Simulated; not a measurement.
**WH (sextet): PBE0, B3LYP over a scan of the distance W1–H2, def2-SVP**

Aim: run WH (sextet) with these functionals over a scan of the distance W1–H2, and hold them against the top wave-function level at the same points.

Method: def2-SVP, all electrons in the functionals; program: unnamed code, Gaussian basis.

The runs, in order: PBE0, B3LYP, at 1.373 Å; 1.538 Å; 1.713 Å; 1.914 Å; 2.068 Å; 2.320 Å; 2.707 Å; 3.102 Å; 3.833 Å; 4.736 Å; 5.893 Å.

14 further runs of the same task are left out: 2 for a known fault of the program, 10 that didn't finish, 2 set aside as unsound or not needed.

### 1 The geometry

The geometry derives from a PBE0/def2-TZVP stationary point (not a proven minimum). One bond is set to the value named and the two fragments are kept rigid. No spin-orbit coupling is included. Elements past krypton take def2 core potentials.

2 atoms, charge 0, spin multiplicity 6.

Atoms are counted from 1 here; the program's logs count them from 0.

Bond lengths: W1–H2 1.713 Å.

No dispersion term is added. B3LYP takes the VWN-RPA correlation.

The geometry shown and the zero of energy belong to the point 1.713 Å. The yardstick, FCI, and other wave-function levels (R restricted, U unrestricted, valence and pair active spaces) come from earlier runs.

### 2 PBE0, 1.373 Å

in.yaml

```yaml
crystal:
  periodic: [false, false, false]
  atoms:
    - {symbol: W, position_ang: [0.000000, 0.000000, 0.000000]}
    - {symbol: H, position_ang: [0.000000, 0.000000, 1.373000]}
basis:
  gaussian: {orbitals: def2-SVP}
magnetization: {spin_polarized: true, initial_magnetization: 5}
hamiltonian: {xc: {name: PBE0}}
output: {orbitals: {seedname: orbitals}}
```

Started as:

```
$ dft run in.yaml --threads 1 --pin off --events-out ev --progress --plain --max-ram 2393MiB
```

What it wrote:

```text
Functional definition: PBE0
  name "PBE0"
  cite "Adamo & Barone, J. Chem. Phys. 110, 6158 (1999) doi:10.1063/1.478522"
  cite "Perdew, Burke & Ernzerhof, Phys. Rev. Lett. 77, 3865 (1996) doi:10.1103/PhysRevLett.77.3865"
  parent pbe
  parameter a = 0.25
  parameter kappa = 0.804
  parameter beta = 0.06672455060314922
  exchange = (1 - a)*pbe_x(kappa = kappa, mu = beta*pi^2/3) + a*exact_x
  correlation = pbe_c(beta = beta)
370 factors; integrals over basis functions are off by at most 6.3e-4 eV
mean field evaluation 1: about -1834.6791 eV, gradient 1.6e1 eV
mean field evaluation 2: about -1834.9380 eV, gradient 1.6e1 eV
mean field evaluation 4: about -1836.2066 eV, gradient 4.0e-1 eV
mean field evaluation 8: about -1836.2083 eV, gradient 4.7e-3 eV
mean field -1836.20833755 eV, -67.4794117782 hartree, gradient 1.9e-5 eV, S^2 8.758497; 0 other end points of the search recorded, 0 dependent functions left out
reference -1836.20836649 eV, -67.4794128418 hartree; 10, 5 occupied and 27, 32 virtual orbitals, 370 factors
Total energy: -1836.20836649 eV, -67.4794128418 hartree
```

It took 0.87 s on 1 thread of Arm Neoverse V2, shared host.

From the report: ⟨S²⟩ of the determinant 8.758 (pure sextet: 8.75).

### 3 PBE0, 1.538 Å

in.yaml

```yaml
crystal:
  periodic: [false, false, false]
  atoms:
    - {symbol: W, position_ang: [0.000000, 0.000000, 0.000000]}
    - {symbol: H, position_ang: [0.000000, 0.000000, 1.538000]}
basis:
  gaussian: {orbitals: def2-SVP}
magnetization: {spin_polarized: true, initial_magnetization: 5}
hamiltonian: {xc: {name: PBE0}}
output: {forces: true, orbitals: {seedname: orbitals}}
```

The command is unchanged.

What it wrote (excerpt; [...] marks lines left out):

```text
Functional definition: PBE0
  name "PBE0"
  cite "Adamo & Barone, J. Chem. Phys. 110, 6158 (1999) doi:10.1063/1.478522"
  cite "Perdew, Burke & Ernzerhof, Phys. Rev. Lett. 77, 3865 (1996) doi:10.1103/PhysRevLett.77.3865"
  parent pbe
[...]
370 factors; integrals over basis functions are off by at most 1.1e-3 eV
[...]
mean field -1837.27126744 eV, -67.5184737313 hartree, gradient 2.9e-5 eV, S^2 8.762985; 0 other end points of the search recorded, 0 dependent functions left out
[...]
reference -1837.27129566 eV, -67.5184747681 hartree; 10, 5 occupied and 27, 32 virtual orbitals, 370 factors
Total energy: -1837.27129566 eV, -67.5184747681 hartree
Atom 0 at     0.000000     0.000000     0.000000 Å, force     0.000000     0.000000    -3.537621 eV/Å
Atom 1 at     0.000000     0.000000     1.538000 Å, force    -0.000000    -0.000000     3.537621 eV/Å
Dipole moment:    -0.000000     0.000000    -0.399402 e Å
```

Run time: 1 s. Hardware: 1 thread of Arm Neoverse V2, shared host.

From the report: ⟨S²⟩ of the determinant 8.763 (pure sextet: 8.75).

### 4 PBE0, 1.713 Å

in.yaml

```yaml
crystal:
  periodic: [false, false, false]
  atoms:
    - {symbol: W, position_ang: [0.000000, 0.000000, 0.000000]}
    - {symbol: H, position_ang: [0.000000, 0.000000, 1.712600]}
basis:
  gaussian: {orbitals: def2-SVP}
magnetization: {spin_polarized: true, initial_magnetization: 5}
hamiltonian: {xc: {name: PBE0}}
output: {orbitals: {seedname: orbitals}}
```

Same command.

What it wrote:

```text
Functional definition: PBE0
  name "PBE0"
  cite "Adamo & Barone, J. Chem. Phys. 110, 6158 (1999) doi:10.1063/1.478522"
  cite "Perdew, Burke & Ernzerhof, Phys. Rev. Lett. 77, 3865 (1996) doi:10.1103/PhysRevLett.77.3865"
  parent pbe
  parameter a = 0.25
  parameter kappa = 0.804
  parameter beta = 0.06672455060314922
  exchange = (1 - a)*pbe_x(kappa = kappa, mu = beta*pi^2/3) + a*exact_x
  correlation = pbe_c(beta = beta)
372 factors; integrals over basis functions are off by at most 1.1e-3 eV
mean field evaluation 1: about -1836.5187 eV, gradient 1.3e1 eV
mean field evaluation 2: about -1836.7855 eV, gradient 1.2e1 eV
mean field evaluation 4: about -1837.5417 eV, gradient 3.2e-1 eV
mean field evaluation 8: about -1837.5444 eV, gradient 1.2e-2 eV
mean field -1837.54435589 eV, -67.5285095466 hartree, gradient 4.2e-5 eV, S^2 8.770247; 0 other end points of the search recorded, 0 dependent functions left out
reference -1837.54438391 eV, -67.5285105764 hartree; 10, 5 occupied and 27, 32 virtual orbitals, 372 factors
Total energy: -1837.54438391 eV, -67.5285105764 hartree
```

Wall time 0.87 s (1 thread of Arm Neoverse V2, shared host).

From the report: ⟨S²⟩ of the determinant 8.770 (pure sextet: 8.75).

### 5 PBE0, 1.914 Å

in.yaml

```yaml
crystal:
  periodic: [false, false, false]
  atoms:
    - {symbol: W, position_ang: [0.000000, 0.000000, 0.000000]}
    - {symbol: H, position_ang: [0.000000, 0.000000, 1.914000]}
basis:
  gaussian: {orbitals: def2-SVP}
magnetization: {spin_polarized: true, initial_magnetization: 5}
hamiltonian: {xc: {name: PBE0}}
output: {forces: true, orbitals: {seedname: orbitals}}
```

The command is unchanged.

What it wrote (excerpt; [...] marks lines left out):

```text
Functional definition: PBE0
  name "PBE0"
  cite "Adamo & Barone, J. Chem. Phys. 110, 6158 (1999) doi:10.1063/1.478522"
  cite "Perdew, Burke & Ernzerhof, Phys. Rev. Lett. 77, 3865 (1996) doi:10.1103/PhysRevLett.77.3865"
  parent pbe
[...]
370 factors; integrals over basis functions are off by at most 1.6e-3 eV
[...]
mean field -1837.33060784 eV, -67.5206544508 hartree, gradient 7.3e-5 eV, S^2 8.784905; 0 other end points of the search recorded, 0 dependent functions left out
[...]
reference -1837.33063596 eV, -67.5206554840 hartree; 10, 5 occupied and 27, 32 virtual orbitals, 370 factors
Total energy: -1837.33063596 eV, -67.5206554840 hartree
Atom 0 at     0.000000     0.000000     0.000000 Å, force    -0.000000    -0.000000     1.843893 eV/Å
Atom 1 at     0.000000     0.000000     1.914000 Å, force     0.000000     0.000000    -1.843893 eV/Å
Dipole moment:    -0.000000     0.000000    -0.536751 e Å
```

Run time: 1 s. Hardware: 1 thread of Arm Neoverse V2, shared host.

From the report: ⟨S²⟩ of the determinant 8.785 (pure sextet: 8.75).

From 1.713 Å: +0.214 eV.

### 6 PBE0, 2.068 Å

Changes to in.yaml since step 5:

```diff
@@ -4,3 +4,3 @@
     - {symbol: W, position_ang: [0.000000, 0.000000, 0.000000]}
-    - {symbol: H, position_ang: [0.000000, 0.000000, 1.914000]}
+    - {symbol: H, position_ang: [0.000000, 0.000000, 2.068000]}
 basis:
```

Launched as before.

What it wrote (excerpt; [...] marks lines left out):

```text
Functional definition: PBE0
  name "PBE0"
  cite "Adamo & Barone, J. Chem. Phys. 110, 6158 (1999) doi:10.1063/1.478522"
  cite "Perdew, Burke & Ernzerhof, Phys. Rev. Lett. 77, 3865 (1996) doi:10.1103/PhysRevLett.77.3865"
  parent pbe
[...]
370 factors; integrals over basis functions are off by at most 1.4e-3 eV
[...]
mean field -1836.99746128 eV, -67.5084115405 hartree, gradient 1.3e-5 eV, S^2 8.805811; 0 other end points of the search recorded, 0 dependent functions left out
[...]
reference -1836.99748935 eV, -67.5084125720 hartree; 10, 5 occupied and 27, 32 virtual orbitals, 370 factors
Total energy: -1836.99748935 eV, -67.5084125720 hartree
Atom 0 at     0.000000     0.000000     0.000000 Å, force     0.000000     0.000000     2.394709 eV/Å
Atom 1 at     0.000000     0.000000     2.068000 Å, force    -0.000000    -0.000000    -2.394709 eV/Å
Dipole moment:     0.000000     0.000000    -0.585197 e Å
```

It took 1 s on 1 thread of Arm Neoverse V2, shared host.

From the report: ⟨S²⟩ of the determinant 8.806 (pure sextet: 8.75).

From 1.713 Å: +0.547 eV.

### 7 PBE0, 2.320 Å

in.yaml

```yaml
crystal:
  periodic: [false, false, false]
  atoms:
    - {symbol: W, position_ang: [0.000000, 0.000000, 0.000000]}
    - {symbol: H, position_ang: [0.000000, 0.000000, 2.320000]}
basis:
  gaussian: {orbitals: def2-SVP}
magnetization: {spin_polarized: true, initial_magnetization: 5}
hamiltonian: {xc: {name: PBE0}}
output: {orbitals: {seedname: orbitals}}
```

The command is unchanged.

What it wrote:

```text
Functional definition: PBE0
  name "PBE0"
  cite "Adamo & Barone, J. Chem. Phys. 110, 6158 (1999) doi:10.1063/1.478522"
  cite "Perdew, Burke & Ernzerhof, Phys. Rev. Lett. 77, 3865 (1996) doi:10.1103/PhysRevLett.77.3865"
  parent pbe
  parameter a = 0.25
  parameter kappa = 0.804
  parameter beta = 0.06672455060314922
  exchange = (1 - a)*pbe_x(kappa = kappa, mu = beta*pi^2/3) + a*exact_x
  correlation = pbe_c(beta = beta)
368 factors; integrals over basis functions are off by at most 1.5e-3 eV
mean field evaluation 1: about -1835.7829 eV, gradient 8.9e0 eV
mean field evaluation 2: about -1836.0043 eV, gradient 7.0e0 eV
mean field evaluation 4: about -1836.3094 eV, gradient 1.0e0 eV
mean field evaluation 8: about -1836.3690 eV, gradient 1.9e-1 eV
mean field evaluation 16: about -1836.3694 eV, gradient 1.6e-5 eV
mean field -1836.36938779 eV, -67.4853302655 hartree, gradient 1.6e-5 eV, S^2 8.889076; 4 other end points of the search recorded, 0 dependent functions left out
reference -1836.36941558 eV, -67.4853312866 hartree; 10, 5 occupied and 27, 32 virtual orbitals, 368 factors
Total energy: -1836.36941558 eV, -67.4853312866 hartree
```

It took 1.1 s on 1 thread of Arm Neoverse V2, shared host.

From the report: ⟨S²⟩ of the determinant 8.889 (pure sextet: 8.75).

From 1.713 Å: +1.175 eV.

### 8 PBE0, 2.707 Å

in.yaml

```yaml
crystal:
  periodic: [false, false, false]
  atoms:
    - {symbol: W, position_ang: [0.000000, 0.000000, 0.000000]}
    - {symbol: H, position_ang: [0.000000, 0.000000, 2.707000]}
basis:
  gaussian: {orbitals: def2-SVP}
magnetization: {spin_polarized: true, initial_magnetization: 5}
hamiltonian: {xc: {name: PBE0}}
output: {forces: true, orbitals: {seedname: orbitals}}
```

The command is unchanged.

What it wrote (excerpt; [...] marks lines left out):

```text
Functional definition: PBE0
  name "PBE0"
  cite "Adamo & Barone, J. Chem. Phys. 110, 6158 (1999) doi:10.1063/1.478522"
  cite "Perdew, Burke & Ernzerhof, Phys. Rev. Lett. 77, 3865 (1996) doi:10.1103/PhysRevLett.77.3865"
  parent pbe
[...]
368 factors; integrals over basis functions are off by at most 3.8e-4 eV
[...]
mean field -1835.57277211 eV, -67.4560551790 hartree, gradient 1.8e-5 eV, S^2 9.215671; 3 other end points of the search recorded, 0 dependent functions left out
[...]
reference -1835.57280026 eV, -67.4560562135 hartree; 10, 5 occupied and 27, 32 virtual orbitals, 368 factors
Total energy: -1835.57280026 eV, -67.4560562135 hartree
Atom 0 at     0.000000     0.000000     0.000000 Å, force     0.000000    -0.000000     1.569278 eV/Å
Atom 1 at     0.000000     0.000000     2.707000 Å, force    -0.000000     0.000000    -1.569278 eV/Å
Dipole moment:    -0.000000    -0.000000    -0.513861 e Å
```

Wall time 1.8 s (1 thread of Arm Neoverse V2, shared host).

From the report: ⟨S²⟩ of the determinant 9.216 (pure sextet: 8.75).

From 1.713 Å: +1.972 eV.

### 9 PBE0, 3.102 Å

in.yaml

```yaml
crystal:
  periodic: [false, false, false]
  atoms:
    - {symbol: W, position_ang: [0.000000, 0.000000, 0.000000]}
    - {symbol: H, position_ang: [0.000000, 0.000000, 3.102000]}
basis:
  gaussian: {orbitals: def2-SVP}
magnetization: {spin_polarized: true, initial_magnetization: 5}
hamiltonian: {xc: {name: PBE0}}
output: {orbitals: {seedname: orbitals}}
```

Launched as before.

What it wrote (excerpt; [...] marks lines left out):

```text
Functional definition: PBE0
  name "PBE0"
  cite "Adamo & Barone, J. Chem. Phys. 110, 6158 (1999) doi:10.1063/1.478522"
  cite "Perdew, Burke & Ernzerhof, Phys. Rev. Lett. 77, 3865 (1996) doi:10.1103/PhysRevLett.77.3865"
  parent pbe
[...]
368 factors; integrals over basis functions are off by at most 3.1e-4 eV
[...]
mean field -1835.13319808 eV, -67.4399011316 hartree, gradient 3.6e-6 eV, S^2 9.516284; 1 other end points of the search recorded, 0 dependent functions left out
reference -1835.13322745 eV, -67.4399022108 hartree; 10, 5 occupied and 27, 32 virtual orbitals, 368 factors
Total energy: -1835.13322745 eV, -67.4399022108 hartree
```

It took 1.8 s on 1 thread of Arm Neoverse V2, shared host.

From the report: ⟨S²⟩ of the determinant 9.516 (pure sextet: 8.75). The determinant is far from a pure spin state, so its energy mixes those of several spin states (harmless only where they are near-degenerate, as at dissociation).

From 1.713 Å: +2.411 eV.

Orbitals, density, ELF and potential are computed afterwards from the orbital file.

Frontier orbitals at PBE0/def2-SVP (alpha spin), with the share of their density that lies nearest to each atom:

```tsv
orbital	energy (eV)	lies on
HOMO-1	-5.55	W1 100 %
HOMO	-5.55	W1 100 %
LUMO	-2.42	H2 70 %; W1 30 %
```

ELF in a plane through or near 2 of the atoms.

Values, 10 rows by 14 columns:
```
0.00 0.00 0.02 0.05 0.06 0.05 0.02 0.00 0.00 0.00 0.00 0.00 0.00 0.00
0.00 0.02 0.09 0.18 0.19 0.17 0.11 0.03 0.02 0.04 0.04 0.01 0.00 0.00
0.01 0.06 0.16 0.24 0.24 0.22 0.18 0.08 0.09 0.46 0.63 0.24 0.00 0.00
0.02 0.10 0.19 0.28 0.41 0.33 0.22 0.15 0.45 0.98 1.00 0.96 0.08 0.00
0.03 0.11 0.16 0.59 0.68 0.78 0.28 0.22 0.85 1.00 1.00 1.00 0.37 0.00
0.03 0.11 0.15 0.67 0.08 0.77 0.32 0.24 0.89 1.00 1.00 1.00 0.44 0.00
0.02 0.11 0.18 0.41 0.71 0.59 0.24 0.19 0.71 1.00 1.00 1.00 0.23 0.00
0.01 0.09 0.19 0.25 0.26 0.24 0.21 0.12 0.21 0.85 0.96 0.70 0.02 0.00
0.00 0.05 0.14 0.23 0.23 0.21 0.16 0.06 0.05 0.26 0.39 0.09 0.00 0.00
0.00 0.01 0.05 0.11 0.13 0.11 0.06 0.01 0.00 0.00 0.00 0.00 0.00 0.00
```
The map spans 8.3 Å across and 5.2 Å up, centred on the molecule. Atoms in the plane (x, y in Å): W1 (-1.6, 0.0), H2 (1.6, 0.0).

log10 of the density (e/Å³) in the same plane.

Ten even steps from ' ' (-4.0) to '@' (0.7):
```
  ....::::--------------::::::........                  
....::::----==========------::::::::........            
..::::----======++++========----::::::::::::..          
::::----==++++++++++++++++====------------::::..        
::::--====++++********++++==============----::::..      
::--====++******####******++================--::....    
::--==++++**####%%%%####****++++++++++++++++==--::..    
----==++**##%%@@@@@@%%%%##**++++**********++++--::..    
--====++**##@@@@@@@@@@%%##********########**++==--::..  
--====++**%%@@@@%%%%@@@@##********##%%%%##**++==--::..  
--====++**%%@@@@%%##@@@@##********##%%%%##**++==--::..  
--====++**##@@@@@@@@@@%%##********########**++==--::..  
----==++**##%%@@@@@@%%%%##**++++**********++++--::..    
::--==++++**####%%%%####****++++++++++++++++==--::..    
::--====++******####******++================--::....    
::::--====++++********++++============------::::..      
::::----==++++++++++++++++====--------------::..        
..::::----======++++========----::::::::::::..          
....::::----==========------::::::::........            
  ....::::--------------::::::......                    
```
The map spans 8.3 Å across and 5.2 Å up, centred on the molecule. Atoms in the plane (x, y in Å): W1 (-1.6, 0.0), H2 (1.6, 0.0).

On the surface of density 0.002 e/bohr³ the electrostatic potential runs from -0.35 to 1.05 V.

The spin density lies nearest to W1 86 %; H2 14 % (beta excess).

### 10 PBE0, 3.833 Å

Changes to in.yaml since step 9:

```diff
@@ -4,3 +4,3 @@
     - {symbol: W, position_ang: [0.000000, 0.000000, 0.000000]}
-    - {symbol: H, position_ang: [0.000000, 0.000000, 3.102000]}
+    - {symbol: H, position_ang: [0.000000, 0.000000, 3.833000]}
 basis:
```

The command is unchanged.

What it wrote (excerpt; [...] marks lines left out):

```text
Functional definition: PBE0
  name "PBE0"
  cite "Adamo & Barone, J. Chem. Phys. 110, 6158 (1999) doi:10.1063/1.478522"
  cite "Perdew, Burke & Ernzerhof, Phys. Rev. Lett. 77, 3865 (1996) doi:10.1103/PhysRevLett.77.3865"
  parent pbe
[...]
368 factors; integrals over basis functions are off by at most 5.5e-4 eV
[...]
mean field -1834.88940422 eV, -67.4309418723 hartree, gradient 2.3e-6 eV, S^2 9.722752; 1 other end points of the search recorded, 0 dependent functions left out
reference -1834.88943554 eV, -67.4309430232 hartree; 10, 5 occupied and 27, 32 virtual orbitals, 368 factors
Total energy: -1834.88943554 eV, -67.4309430232 hartree
```

Run time: 2.1 s. Hardware: 1 thread of Arm Neoverse V2, shared host.

From the report: ⟨S²⟩ of the determinant 9.723 (pure sextet: 8.75). The determinant is far from a pure spin state, so its energy mixes those of several spin states (harmless only where they are near-degenerate, as at dissociation).

From 1.713 Å: +2.655 eV.

### 11 PBE0, 4.736 Å

in.yaml

```yaml
crystal:
  periodic: [false, false, false]
  atoms:
    - {symbol: W, position_ang: [0.000000, 0.000000, 0.000000]}
    - {symbol: H, position_ang: [0.000000, 0.000000, 4.736000]}
basis:
  gaussian: {orbitals: def2-SVP}
magnetization: {spin_polarized: true, initial_magnetization: 5}
hamiltonian: {xc: {name: PBE0}}
output: {forces: true, orbitals: {seedname: orbitals}}
```

The command is unchanged.

What it wrote (excerpt; [...] marks lines left out):

```text
Functional definition: PBE0
  name "PBE0"
  cite "Adamo & Barone, J. Chem. Phys. 110, 6158 (1999) doi:10.1063/1.478522"
  cite "Perdew, Burke & Ernzerhof, Phys. Rev. Lett. 77, 3865 (1996) doi:10.1103/PhysRevLett.77.3865"
  parent pbe
[...]
368 factors; integrals over basis functions are off by at most 4.6e-4 eV
[...]
mean field -1834.85266273 eV, -67.4295916474 hartree, gradient 1.4e-6 eV, S^2 9.749125; 4 other end points of the search recorded, 0 dependent functions left out
[...]
reference -1834.85269672 eV, -67.4295928968 hartree; 10, 5 occupied and 27, 32 virtual orbitals, 368 factors
Total energy: -1834.85269672 eV, -67.4295928968 hartree
Atom 0 at     0.000000     0.000000     0.000000 Å, force     0.000000     0.000000     0.010348 eV/Å
Atom 1 at     0.000000     0.000000     4.736000 Å, force    -0.000000    -0.000000    -0.010348 eV/Å
Dipole moment:     0.000000    -0.000000     0.002604 e Å
```

Run time: 12 s. Hardware: 1 thread of Arm Neoverse V2, shared host.

From the report: ⟨S²⟩ of the determinant 9.749 (pure sextet: 8.75). The determinant is far from a pure spin state, so its energy mixes those of several spin states (harmless only where they are near-degenerate, as at dissociation).

From 1.713 Å: +2.692 eV.

Orbitals, density, ELF and potential are computed afterwards from the orbital file.

Frontier orbitals at PBE0/def2-SVP (alpha spin), with the share of their density that lies nearest to each atom:

```tsv
orbital	energy (eV)	lies on
HOMO	-5.23	W1 99 %
LUMO	-0.66	W1 75 %; H2 25 %
```

ELF in a plane through or near 2 of the atoms.

Values, 10 rows by 14 columns:
```
0.00 0.00 0.03 0.06 0.06 0.03 0.01 0.00 0.00 0.00 0.00 0.00 0.00 0.00
0.00 0.04 0.13 0.19 0.19 0.14 0.05 0.00 0.00 0.01 0.04 0.01 0.00 0.00
0.01 0.10 0.20 0.23 0.23 0.21 0.11 0.01 0.00 0.30 0.73 0.45 0.01 0.00
0.04 0.17 0.23 0.34 0.36 0.23 0.19 0.02 0.03 0.97 1.00 0.99 0.42 0.00
0.06 0.21 0.26 0.78 0.76 0.31 0.22 0.03 0.13 1.00 1.00 1.00 0.91 0.00
0.07 0.22 0.29 0.69 0.52 0.35 0.22 0.03 0.17 1.00 1.00 1.00 0.95 0.00
0.05 0.20 0.24 0.61 0.65 0.26 0.21 0.02 0.07 1.00 1.00 1.00 0.76 0.00
0.02 0.14 0.23 0.24 0.25 0.23 0.15 0.02 0.01 0.78 0.99 0.92 0.10 0.00
0.01 0.08 0.18 0.22 0.22 0.19 0.09 0.01 0.00 0.13 0.47 0.21 0.00 0.00
0.00 0.01 0.07 0.12 0.13 0.08 0.02 0.00 0.00 0.00 0.00 0.00 0.00 0.00
```
The map spans 9.9 Å across and 5.2 Å up, centred on the molecule. Atoms in the plane (x, y in Å): W1 (-2.4, 0.0), H2 (2.4, 0.0).

On the surface of density 0.002 e/bohr³ the electrostatic potential runs from 0.19 to 0.51 V.

The spin density lies nearest to W1 86 %; H2 14 % (beta excess).

### 12 PBE0, 5.893 Å

Changes to in.yaml since step 11:

```diff
@@ -4,3 +4,3 @@
     - {symbol: W, position_ang: [0.000000, 0.000000, 0.000000]}
-    - {symbol: H, position_ang: [0.000000, 0.000000, 4.736000]}
+    - {symbol: H, position_ang: [0.000000, 0.000000, 5.893000]}
 basis:
```

Same command.

What it wrote (excerpt; [...] marks lines left out):

```text
Functional definition: PBE0
  name "PBE0"
  cite "Adamo & Barone, J. Chem. Phys. 110, 6158 (1999) doi:10.1063/1.478522"
  cite "Perdew, Burke & Ernzerhof, Phys. Rev. Lett. 77, 3865 (1996) doi:10.1103/PhysRevLett.77.3865"
  parent pbe
[...]
368 factors; integrals over basis functions are off by at most 3.9e-4 eV
[...]
mean field -1834.84809448 eV, -67.4294237673 hartree, gradient 4.0e-6 eV, S^2 9.751071; 13 other end points of the search recorded, 0 dependent functions left out
[...]
reference -1834.84813104 eV, -67.4294251108 hartree; 10, 5 occupied and 27, 32 virtual orbitals, 368 factors
Total energy: -1834.84813104 eV, -67.4294251108 hartree
Atom 0 at     0.000000     0.000000     0.000000 Å, force     0.000000     0.000000     0.001178 eV/Å
Atom 1 at     0.000000     0.000000     5.893000 Å, force     0.000000    -0.000000    -0.001178 eV/Å
Dipole moment:    -0.000000    -0.000000     0.001222 e Å
```

It took 18 s on 1 thread of Arm Neoverse V2, shared host.

From the report: ⟨S²⟩ of the determinant 9.751 (pure sextet: 8.75). The determinant is far from a pure spin state, so its energy mixes those of several spin states (harmless only where they are near-degenerate, as at dissociation).

From 1.713 Å: +2.696 eV.

(Continued in part 2 of 2.)
